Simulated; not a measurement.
# BH6NSn: one molecule under many settings

How do the results and run time of BH6NSn respond when the settings are drawn wide?

The runs use an electronic-structure code, Gaussian basis; the settings change from run to run.

### Step 1. The molecule

The geometry comes from an earlier relaxation with PBE0-D4 in a triple-zeta def2 set; it is a stationary point, not always the lowest conformer. Sn takes a core potential in def2 sets; no spin-orbit term is included.

SMILES `[BH2][SnH2][NH2]`, 9 atoms, charge 0, spin multiplicity 1.

Atoms are counted from 1 here; the program's logs count them from 0.

Bond lengths: B1–Sn2 2.242 Å, B1–H4 1.194 Å, B1–H5 1.194 Å, Sn2–N3 2.040 Å, Sn2–H6 1.710 Å, Sn2–H7 1.725 Å, N3–H8 1.012 Å, N3–H9 1.012 Å. Angles: Sn2–B1–H4 120.9°, Sn2–B1–H5 120.7°, H4–B1–H5 118.4°, B1–Sn2–N3 108.5°, B1–Sn2–H6 114.5°, B1–Sn2–H7 110.5°, N3–Sn2–H6 104.3°, N3–Sn2–H7 112.0°, H6–Sn2–H7 106.9°, Sn2–N3–H8 112.9°, Sn2–N3–H9 113.3°, H8–N3–H9 107.1°.

### Step 2. wB97X-V/def2-TZVP

This run has high accuracy.

Contents of in.yaml:

```yaml
crystal:
  periodic: [false, false, false]
  atoms:
    - {symbol: B, position_ang: [-1.173105, 0.583400, -1.329898]}
    - {symbol: Sn, position_ang: [0.620339, 0.352507, -0.004934]}
    - {symbol: N, position_ang: [0.142444, -0.924142, 1.512760]}
    - {symbol: H, position_ang: [-2.092131, -0.175388, -1.254560]}
    - {symbol: H, position_ang: [-1.223724, 1.457388, -2.142030]}
    - {symbol: H, position_ang: [1.107162, 1.787512, 0.787993]}
    - {symbol: H, position_ang: [1.976704, -0.203720, -0.914729]}
    - {symbol: H, position_ang: [-0.181626, -1.824475, 1.181982]}
    - {symbol: H, position_ang: [0.912336, -1.099481, 2.146314]}
basis:
  gaussian: {orbitals: def2-TZVP}
hamiltonian: {xc: {name: wB97X-V}}
accuracy: high
output: {forces: true}
```

On the command line:

```
dft run in.yaml --threads 2 --pin off --events-out ev --progress --plain --max-ram 4352MiB
```

Log (excerpt; [...] marks lines left out):

```text
Functional definition: wB97X-V
  name "wB97X-V"
  cite "Mardirossian & Head-Gordon, Phys. Chem. Chem. Phys. 16, 9904 (2014) doi:10.1039/C3CP54374A"
  cite "Becke, J. Chem. Phys. 107, 8554 (1997) doi:10.1063/1.475007"
  cite "Vydrov & Van Voorhis, J. Chem. Phys. 133, 244103 (2010) doi:10.1063/1.3521275"
[...]
      + integral(e_c_pw_opposite_spin*poly(b97_u_opposite, cos0, cos1)) + vv10(b, c)
2873 factors; integrals over basis functions are off by at most 3.8e-9 eV
474 factors; integrals over basis functions are off by at most 2.3e-9 eV
[...]
mean field -8093.88348028 eV, -297.4447316690 hartree, gradient 8.1e-8 eV, S^2 0.000000; 0 other end points of the search recorded, 0 dependent functions left out
[...]
reference -8093.88348003 eV, -297.4447316599 hartree; 20, 20 occupied and 128, 128 virtual orbitals, 2873 factors
Total energy: -8093.88348003 eV, -297.4447316599 hartree
Atom 0 at    -1.173105     0.583400    -1.329898 Å, force     0.015550    -0.000504     0.011577 eV/Å
Atom 1 at     0.620339     0.352507    -0.004934 Å, force     0.103820     0.033019     0.048619 eV/Å
Atom 2 at     0.142444    -0.924142     1.512760 Å, force     0.050255     0.067381    -0.117389 eV/Å
Atom 3 at    -2.092131    -0.175388    -1.254560 Å, force    -0.020827    -0.007487    -0.009012 eV/Å
Atom 4 at    -1.223724     1.457388    -2.142030 Å, force    -0.015326     0.012329    -0.016338 eV/Å
Atom 5 at     1.107162     1.787512     0.787993 Å, force    -0.030293    -0.054843    -0.039940 eV/Å
Atom 6 at     1.976704    -0.203720    -0.914729 Å, force    -0.080533     0.013116     0.054668 eV/Å
Atom 7 at    -0.181626    -1.824475     1.181982 Å, force    -0.040782    -0.053288     0.009243 eV/Å
Atom 8 at     0.912336    -1.099481     2.146314 Å, force     0.018137    -0.009724     0.058574 eV/Å
Dipole moment:     0.025317    -0.118007    -0.185950 e Å
```

It took 56 s on 2 threads of Arm Neoverse V1, shared host; peak memory 0.89 GiB.

Largest force 0.144 eV/Å, dipole 1.06 D.

### Step 3. B97M-V/def2-TZVP

This run has high accuracy.

in.yaml: that of step 2 with these lines changed.

```diff
@@ -14,3 +14,3 @@
   gaussian: {orbitals: def2-TZVP}
-hamiltonian: {xc: {name: wB97X-V}}
+hamiltonian: {xc: {name: B97M-V}}
 accuracy: high
```

Launched as before.

Log (excerpt; [...] marks lines left out):

```text
Functional definition: B97M-V
  name "B97M-V"
  cite "Mardirossian & Head-Gordon, J. Chem. Phys. 142, 074111 (2015) doi:10.1063/1.4907719"
  cite "Becke, J. Chem. Phys. 107, 8554 (1997) doi:10.1063/1.475007"
  cite "Vydrov & Van Voorhis, J. Chem. Phys. 133, 244103 (2010) doi:10.1063/1.3521275"
  # Of w^i u^j: cxij and so on, Table III.
[...]
  gx(w, u) = cx00 + cx01*u + cx02*u^2 + (cx10 + cx11*u)*w
  gss(w, u) = css00 + css02*u^2 + css10*w + (css32*w^3 + css42*w^4)*u^2
  gos(w, u) = cos00 + cos01*u + cos03*u^3 + cos10*w + cos32*w^3*u^2
[...]
      + integral(e_c_pw_mod_opposite_spin*gos(b97_w_opposite, b97_u_opposite)) + vv10(b, c)
2873 factors; integrals over basis functions are off by at most 3.8e-9 eV
[...]
mean field -8095.05329825 eV, -297.4877216864 hartree, gradient 1.5e-8 eV, S^2 0.000000; 0 other end points of the search recorded, 0 dependent functions left out
[...]
Total energy: -8095.05330614 eV, -297.4877219763 hartree
Atom 0 at    -1.173105     0.583400    -1.329898 Å, force    -0.047684     0.008491    -0.027681 eV/Å
Atom 1 at     0.620339     0.352507    -0.004934 Å, force    -0.103031    -0.046581    -0.041147 eV/Å
Atom 2 at     0.142444    -0.924142     1.512760 Å, force    -0.035420    -0.083101     0.131930 eV/Å
Atom 3 at    -2.092131    -0.175388    -1.254560 Å, force     0.025082     0.055988    -0.036325 eV/Å
Atom 4 at    -1.223724     1.457388    -2.142030 Å, force    -0.033204    -0.060829     0.027822 eV/Å
Atom 5 at     1.107162     1.787512     0.787993 Å, force     0.052070     0.118734     0.083107 eV/Å
Atom 6 at     1.976704    -0.203720    -0.914729 Å, force     0.145248    -0.035670    -0.100845 eV/Å
Atom 7 at    -0.181626    -1.824475     1.181982 Å, force     0.095455     0.085292     0.061414 eV/Å
Atom 8 at     0.912336    -1.099481     2.146314 Å, force    -0.098515    -0.042324    -0.098275 eV/Å
Dipole moment:     0.009795    -0.133391    -0.145332 e Å
```

Run time: 56 s. Hardware: 2 threads of Arm Neoverse V1, shared host; peak memory 0.8 GiB.

Largest force 0.180 eV/Å, dipole 0.95 D.

### Step 4. PBE/def2-TZVPD

in.yaml: that of step 3 with these lines changed.

```diff
@@ -13,5 +13,3 @@
 basis:
-  gaussian: {orbitals: def2-TZVP}
-hamiltonian: {xc: {name: B97M-V}}
-accuracy: high
-output: {forces: true}
+  gaussian: {orbitals: def2-TZVPD}
+hamiltonian: {xc: {name: PBE}}
```

The command is unchanged.

Log:

```text
Functional definition: PBE
  name "PBE"
  cite "Perdew, Burke & Ernzerhof, Phys. Rev. Lett. 77, 3865 (1996) doi:10.1103/PhysRevLett.77.3865"
  parent pbe
  parameter kappa = 0.804
  parameter beta = 0.06672455060314922
  exchange = pbe_x(kappa = kappa, mu = beta*pi^2/3)
  correlation = pbe_c(beta = beta)
1054 factors; their error is unknown
mean field evaluation 1: about -8079.6909 eV, gradient 7.6e1 eV
mean field evaluation 2: about -8003.4449 eV, gradient 1.5e2 eV
mean field evaluation 4: about -8090.5468 eV, gradient 2.0e1 eV
mean field evaluation 8: about -8091.5166 eV, gradient 2.1e-1 eV
mean field evaluation 16: about -8091.4960 eV, gradient 3.1e-4 eV
mean field -8091.49596360 eV, -297.3569920492 hartree, gradient 8.6e-5 eV, S^2 0.000000; 0 other end points of the search recorded, 0 dependent functions left out
reference -8091.49602955 eV, -297.3569944731 hartree; 20, 20 occupied and 164, 164 virtual orbitals, 1054 factors
Total energy: -8091.49602955 eV, -297.3569944731 hartree
```

It took 2.8 s on 2 threads of Arm Neoverse V1, shared host.

### Step 5. wPBEh/def2-TZVPD

Options: unrestricted orbitals.

in.yaml: that of step 4 with these lines changed.

```diff
@@ -14,2 +14,4 @@
   gaussian: {orbitals: def2-TZVPD}
-hamiltonian: {xc: {name: PBE}}
+magnetization: {spin_polarized: true, initial_magnetization: 0}
+hamiltonian: {xc: {name: wPBEh}}
+output: {forces: true}
```

Launched as before.

Log (excerpt; [...] marks lines left out):

```text
Functional definition: wPBEh
  name "wPBEh"
  cite "Heyd, Scuseria & Ernzerhof, J. Chem. Phys. 118, 8207 (2003) doi:10.1063/1.1564060"
  cite "Krukau, Vydrov, Izmaylov & Scuseria, J. Chem. Phys. 125, 224106 (2006) doi:10.1063/1.2404663"
  cite "Heyd & Scuseria, J. Chem. Phys. 120, 7274 (2004) doi:10.1063/1.1668634"
  cite "Ernzerhof & Perdew, J. Chem. Phys. 109, 3313 (1998) doi:10.1063/1.476928"
  cite "Perdew, Burke & Ernzerhof, Phys. Rev. Lett. 77, 3865 (1996) doi:10.1103/PhysRevLett.77.3865"
  parent pbe
[...]
1138 factors; their error is unknown
166 factors; integrals over basis functions are off by at most 4.9e-7 eV
[...]
mean field -8092.41960625 eV, -297.3909352905 hartree, gradient 5.3e-5 eV, S^2 0.000000; 0 other end points of the search recorded, 0 dependent functions left out
[...]
reference -8092.41967031 eV, -297.3909376447 hartree; 20, 20 occupied and 164, 164 virtual orbitals, 1138 factors
Total energy: -8092.41967031 eV, -297.3909376447 hartree
Atom 0 at    -1.173105     0.583400    -1.329898 Å, force    -0.038777     0.005895    -0.031545 eV/Å
Atom 1 at     0.620339     0.352507    -0.004934 Å, force     0.008901     0.039642    -0.048321 eV/Å
Atom 2 at     0.142444    -0.924142     1.512760 Å, force    -0.010522    -0.032133     0.051769 eV/Å
Atom 3 at    -2.092131    -0.175388    -1.254560 Å, force     0.005078     0.005197     0.001544 eV/Å
Atom 4 at    -1.223724     1.457388    -2.142030 Å, force     0.002898    -0.006210     0.004881 eV/Å
Atom 5 at     1.107162     1.787512     0.787993 Å, force     0.008663     0.017959     0.016236 eV/Å
Atom 6 at     1.976704    -0.203720    -0.914729 Å, force     0.022535    -0.008553    -0.007916 eV/Å
Atom 7 at    -0.181626    -1.824475     1.181982 Å, force     0.002183    -0.007880     0.009087 eV/Å
Atom 8 at     0.912336    -1.099481     2.146314 Å, force    -0.000958    -0.013916     0.004264 eV/Å
Dipole moment:     0.020596    -0.102493    -0.172187 e Å
```

Run time: 9.5 s. Hardware: 2 threads of Arm Neoverse V1, shared host; peak memory 0.51 GiB.

Largest force 0.063 eV/Å, dipole 0.97 D, ⟨S²⟩ 0.000.

### Step 6. B2GP-PLYP/def2-TZVP

Set apart from the defaults: a point charge of 2.00 e beside it.

in.yaml: that of step 5 with these lines changed.

```diff
@@ -13,5 +13,4 @@
 basis:
-  gaussian: {orbitals: def2-TZVPD}
-magnetization: {spin_polarized: true, initial_magnetization: 0}
-hamiltonian: {xc: {name: wPBEh}}
+  gaussian: {orbitals: def2-TZVP, point_charges: [{charge: 2.00, position_ang: [6.557, -0.455, -0.541]}]}
+hamiltonian: {xc: {name: B2GP-PLYP}}
 output: {forces: true}
```

Launched as before.

Log (excerpt; [...] marks lines left out):

```text
Functional definition: B2GP-PLYP
  name "B2GP-PLYP"
  cite "Karton, Tarnopolsky, Lamère, Schatz & Martin, J. Phys. Chem. A 112, 12868 (2008) doi:10.1021/jp801805p"
  cite "Becke, Phys. Rev. A 38, 3098 (1988) doi:10.1103/PhysRevA.38.3098"
  cite "Lee, Yang & Parr, Phys. Rev. B 37, 785 (1988) doi:10.1103/PhysRevB.37.785"
[...]
1167 factors; integrals over basis functions are off by at most 1.3e-3 eV
[...]
mean field -8078.15458299 eV, -296.8667053552 hartree, gradient 7.7e-6 eV, S^2 0.000000; 0 other end points of the search recorded, 0 dependent functions left out
6 core orbitals not correlated: weight in the atoms' cores, before any rotation towards them, 1.000 or more for the frozen orbitals, at most 0.000 for the correlated occupied ones
reference -8078.15472511 eV, -296.8667105779 hartree; 14, 14 occupied and 128, 128 virtual orbitals, 1167 factors
second order -19.85298685 eV of doubles, -0.00000000 eV of singles
[...]
Total energy: -8085.30180038 eV, -297.1293607495 hartree
Atom 0 at    -1.173105     0.583400    -1.329898 Å, force    -0.312925     0.030771    -0.371863 eV/Å
Atom 1 at     0.620339     0.352507    -0.004934 Å, force    -0.658707     0.126485     0.294005 eV/Å
Atom 2 at     0.142444    -0.924142     1.512760 Å, force     0.430910     0.006177    -0.227925 eV/Å
Atom 3 at    -2.092131    -0.175388    -1.254560 Å, force     0.248192     0.119270     0.090311 eV/Å
Atom 4 at    -1.223724     1.457388    -2.142030 Å, force     0.081378    -0.134141     0.194766 eV/Å
Atom 5 at     1.107162     1.787512     0.787993 Å, force     0.156041    -0.131893    -0.065709 eV/Å
Atom 6 at     1.976704    -0.203720    -0.914729 Å, force     0.485144    -0.058900    -0.057035 eV/Å
Atom 7 at    -0.181626    -1.824475     1.181982 Å, force    -0.105052     0.013623     0.038135 eV/Å
Atom 8 at     0.912336    -1.099481     2.146314 Å, force    -0.135875     0.001993     0.125028 eV/Å
Dipole moment:    -0.487439    -0.069503    -0.132278 e Å
```

Run time: 11 s. Hardware: 2 threads of Arm Neoverse V1, shared host; peak memory 0.5 GiB.

Largest force 0.732 eV/Å, dipole 2.45 D.

### Step 7. PBEsol/x2c-TZVPPall

Set apart from the defaults: D3(BJ) dispersion.

in.yaml: that of step 6 with these lines changed.

```diff
@@ -13,4 +13,4 @@
 basis:
-  gaussian: {orbitals: def2-TZVP, point_charges: [{charge: 2.00, position_ang: [6.557, -0.455, -0.541]}]}
-hamiltonian: {xc: {name: B2GP-PLYP}}
+  gaussian: {orbitals: x2c-TZVPPall}
+hamiltonian: {xc: {name: PBEsol}, dispersion: d3bj}
 output: {forces: true}
```

Launched as before.

Log (excerpt; [...] marks lines left out):

```text
Functional definition: PBEsol
  name "PBEsol"
  cite "Perdew et al., Phys. Rev. Lett. 100, 136406 (2008) doi:10.1103/PhysRevLett.100.136406"
  cite "Perdew, Burke & Ernzerhof, Phys. Rev. Lett. 77, 3865 (1996) doi:10.1103/PhysRevLett.77.3865"
  parent pbesol
[...]
1247 factors; their error is unknown
[...]
mean field -170237.35080736 eV, -6256.1072511497 hartree, gradient 2.5e-5 eV, S^2 0.000000; 0 other end points of the search recorded, 0 dependent functions left out
[...]
reference -170237.35085114 eV, -6256.1072527587 hartree; 34, 34 occupied and 172, 172 virtual orbitals, 1247 factors
Total energy: -170237.41483424 eV, -6256.1096040942 hartree
Relativity: scalar
Atom 0 at    -1.173105     0.583400    -1.329898 Å, force     0.250886    -0.029726     0.191224 eV/Å
Atom 1 at     0.620339     0.352507    -0.004934 Å, force    -0.198201     0.007423    -0.157704 eV/Å
Atom 2 at     0.142444    -0.924142     1.512760 Å, force    -0.272402     0.387262     0.042320 eV/Å
Atom 3 at    -2.092131    -0.175388    -1.254560 Å, force    -0.174951    -0.157517     0.029534 eV/Å
Atom 4 at    -1.223724     1.457388    -2.142030 Å, force     0.010263     0.173280    -0.159095 eV/Å
Atom 5 at     1.107162     1.787512     0.787993 Å, force     0.042424     0.086071     0.059041 eV/Å
Atom 6 at     1.976704    -0.203720    -0.914729 Å, force     0.117331    -0.021324    -0.080921 eV/Å
Atom 7 at    -0.181626    -1.824475     1.181982 Å, force    -0.128619    -0.377705    -0.177244 eV/Å
Atom 8 at     0.912336    -1.099481     2.146314 Å, force     0.353269    -0.067765     0.252844 eV/Å
Dipole moment:     0.036176    -0.122004    -0.133435 e Å
```

Run time: 4.2 s. Hardware: 2 threads of Arm Neoverse V1, shared host; peak memory 0.25 GiB.

Largest force 0.475 eV/Å, dipole 0.89 D.

### Step 8. B97M-V/def2-SVP

Options: finite nuclei, high accuracy.

in.yaml: that of step 7 with these lines changed.

```diff
@@ -13,4 +13,5 @@
 basis:
-  gaussian: {orbitals: x2c-TZVPPall}
-hamiltonian: {xc: {name: PBEsol}, dispersion: d3bj}
+  gaussian: {orbitals: def2-SVP, nuclear_model: gaussian}
+hamiltonian: {xc: {name: B97M-V}}
+accuracy: high
 output: {forces: true}
```

Same command.

Log (excerpt; [...] marks lines left out):

```text
Functional definition: B97M-V
  name "B97M-V"
  cite "Mardirossian & Head-Gordon, J. Chem. Phys. 142, 074111 (2015) doi:10.1063/1.4907719"
  cite "Becke, J. Chem. Phys. 107, 8554 (1997) doi:10.1063/1.475007"
  cite "Vydrov & Van Voorhis, J. Chem. Phys. 133, 244103 (2010) doi:10.1063/1.3521275"
  # Of w^i u^j: cxij and so on, Table III.
[...]
  gx(w, u) = cx00 + cx01*u + cx02*u^2 + (cx10 + cx11*u)*w
  gss(w, u) = css00 + css02*u^2 + css10*w + (css32*w^3 + css42*w^4)*u^2
  gos(w, u) = cos00 + cos01*u + cos03*u^3 + cos10*w + cos32*w^3*u^2
[...]
      + integral(e_c_pw_mod_opposite_spin*gos(b97_w_opposite, b97_u_opposite)) + vv10(b, c)
2073 factors; integrals over basis functions are off by at most 2.9e-9 eV
[...]
mean field -8091.85940599 eV, -297.3703483107 hartree, gradient 9.6e-8 eV, S^2 0.000000; 0 other end points of the search recorded, 0 dependent functions left out
[...]
Total energy: -8091.85941231 eV, -297.3703485430 hartree
Atom 0 at    -1.173105     0.583400    -1.329898 Å, force     0.144999     0.008244     0.105593 eV/Å
Atom 1 at     0.620339     0.352507    -0.004934 Å, force    -0.088790     0.056787    -0.191310 eV/Å
Atom 2 at     0.142444    -0.924142     1.512760 Å, force    -0.206332     0.013938     0.258821 eV/Å
Atom 3 at    -2.092131    -0.175388    -1.254560 Å, force    -0.192913    -0.136656    -0.010592 eV/Å
Atom 4 at    -1.223724     1.457388    -2.142030 Å, force    -0.041511     0.159392    -0.171200 eV/Å
Atom 5 at     1.107162     1.787512     0.787993 Å, force     0.061249     0.216040     0.111033 eV/Å
Atom 6 at     1.976704    -0.203720    -0.914729 Å, force     0.228392    -0.059208    -0.182269 eV/Å
Atom 7 at    -0.181626    -1.824475     1.181982 Å, force    -0.001617    -0.157606    -0.008665 eV/Å
Atom 8 at     0.912336    -1.099481     2.146314 Å, force     0.096523    -0.100931     0.088589 eV/Å
Dipole moment:     0.018424    -0.143969    -0.142419 e Å
```

Run time: 41 s. Hardware: 2 threads of Arm Neoverse V1, shared host; peak memory 0.48 GiB.

Largest force 0.331 eV/Å, dipole 0.98 D.

### Step 9. MP2/def2-mTZVP

This run has charge -1, multiplicity 2, atoms shaken by 0.08 Å, high accuracy, the search for lower states set to off.

Contents of in.yaml:

```yaml
crystal:
  periodic: [false, false, false]
  atoms:
    - {symbol: B, position_ang: [-1.129116, 0.513159, -1.328767]}
    - {symbol: Sn, position_ang: [0.713069, 0.390754, -0.061513]}
    - {symbol: N, position_ang: [0.208051, -0.891979, 1.526519]}
    - {symbol: H, position_ang: [-2.061806, -0.033820, -1.321002]}
    - {symbol: H, position_ang: [-1.363701, 1.465572, -2.107204]}
    - {symbol: H, position_ang: [1.122346, 1.684032, 0.757131]}
    - {symbol: H, position_ang: [2.064060, -0.282578, -0.925273]}
    - {symbol: H, position_ang: [-0.121301, -1.806067, 1.263845]}
    - {symbol: H, position_ang: [0.867679, -1.042943, 2.264522]}
basis:
  gaussian: {orbitals: def2-mTZVP}
total_charge: -1
magnetization: {spin_polarized: true, initial_magnetization: 1}
hamiltonian: {xc: {name: HF}}
correlation: {method: mp2}
accuracy: high
scf: {lower_state_search: off}
output: {forces: true}
```

Launched as before.

Log (excerpt; [...] marks lines left out):

```text
Functional definition: HF
  name "HF"
  cite "Fock, Z. Phys. 61, 126 (1930) doi:10.1007/BF01340294"
  parent pbe
[...]
2003 factors; integrals over basis functions are off by at most 3.6e-9 eV
[...]
mean field -8052.18079974 eV, -295.9121864261 hartree, gradient 6.2e-8 eV, S^2 0.762240; 0 other end points of the search recorded, 0 dependent functions left out
6 core orbitals not correlated: weight in the atoms' cores, before any rotation towards them, 1.000 or more for the frozen orbitals, at most 0.000 for the correlated occupied ones
reference -8052.18079974 eV, -295.9121864261 hartree; 15, 14 occupied and 71, 72 virtual orbitals, 2003 factors
second order -10.96348292 eV of doubles, -0.00000000 eV of singles
[...]
Total energy: -8063.14428266 eV, -296.3150869922 hartree
Atom 0 at    -1.129116     0.513159    -1.328767 Å, force     2.532644     3.025865    -1.130984 eV/Å
Atom 1 at     0.713069     0.390754    -0.061513 Å, force    -2.560364    -2.547938    -1.631808 eV/Å
Atom 2 at     0.208051    -0.891979     1.526519 Å, force    -0.123510     0.469529    -0.147523 eV/Å
Atom 3 at    -2.061806    -0.033820    -1.321002 Å, force    -2.808970    -2.602915     0.755504 eV/Å
Atom 4 at    -1.363701     1.465572    -2.107204 Å, force     0.865061    -0.279342     0.539718 eV/Å
Atom 5 at     1.122346     1.684032     0.757131 Å, force     1.132800     2.156572     1.343323 eV/Å
Atom 6 at     2.064060    -0.282578    -0.925273 Å, force     0.506904     0.071826     0.193228 eV/Å
Atom 7 at    -0.121301    -1.806067     1.263845 Å, force    -0.243488    -0.325138    -0.395799 eV/Å
Atom 8 at     0.867679    -1.042943     2.264522 Å, force     0.698923     0.031541     0.474342 eV/Å
Dipole moment:     1.117734    -0.226657     0.792665 e Å
Checks for a lower state left out: starts, cluster_reference, orbital_swaps, neighbouring_geometries, increment
```

Run time: 9.5 s. Hardware: 2 threads of Arm Neoverse V1, shared host; peak memory 0.48 GiB.

Largest force 4.105 eV/Å, ⟨S²⟩ 0.762.

### Step 10. All runs side by side

```tsv
level	charge	multiplicity	geometry	functions	energy (eV)	time
wB97X-V/def2-TZVP	0	1	relaxed	148	-8093.883	56 s
B97M-V/def2-TZVP	0	1	relaxed	148	-8095.053	56 s
PBE/def2-TZVPD	0	1	relaxed	184	-8091.496	2.8 s
wPBEh/def2-TZVPD	0	1	relaxed	184	-8092.420	9.5 s
B2GP-PLYP/def2-TZVP	0	1	relaxed, point charge	148	-8085.302	11 s
PBEsol/x2c-TZVPPall	0	1	relaxed	206	-170237.415	4.2 s
B97M-V/def2-SVP	0	1	relaxed	84	-8091.859	41 s
MP2/def2-mTZVP	-1	2	shaken	92	-8063.144	9.5 s
```

### Step 11. Summary of results

```
                                         quantity                    value
                                             runs                        8
                                         quickest    PBE/def2-TZVPD, 2.8 s
                                          slowest  wB97X-V/def2-TZVP, 56 s
spread of total energies, same state and geometry              162145.9 eV
                  dipole, same state and geometry           0.89 to 1.06 D
```

What this shows: Run time spans a factor of 20, from PBE/def2-TZVPD to wB97X-V/def2-TZVP. The jobs differ in tasks and options as well as level. The totals spread over 162146 eV; they can't be compared across methods or bases. Some of these runs are scalar-relativistic and others not, which shifts the totals of all-electron atoms past neon by eV; core potentials, where a basis has them, take the core out of the total altogether. At the PBE0-D4/def2-TZVP geometry and in the same state, runs without warnings or point charges leave forces up to 0.48 eV/Å (PBEsol/x2c-TZVPPall). At that geometry and state the dipole changes by 20 % between the lowest and highest value.
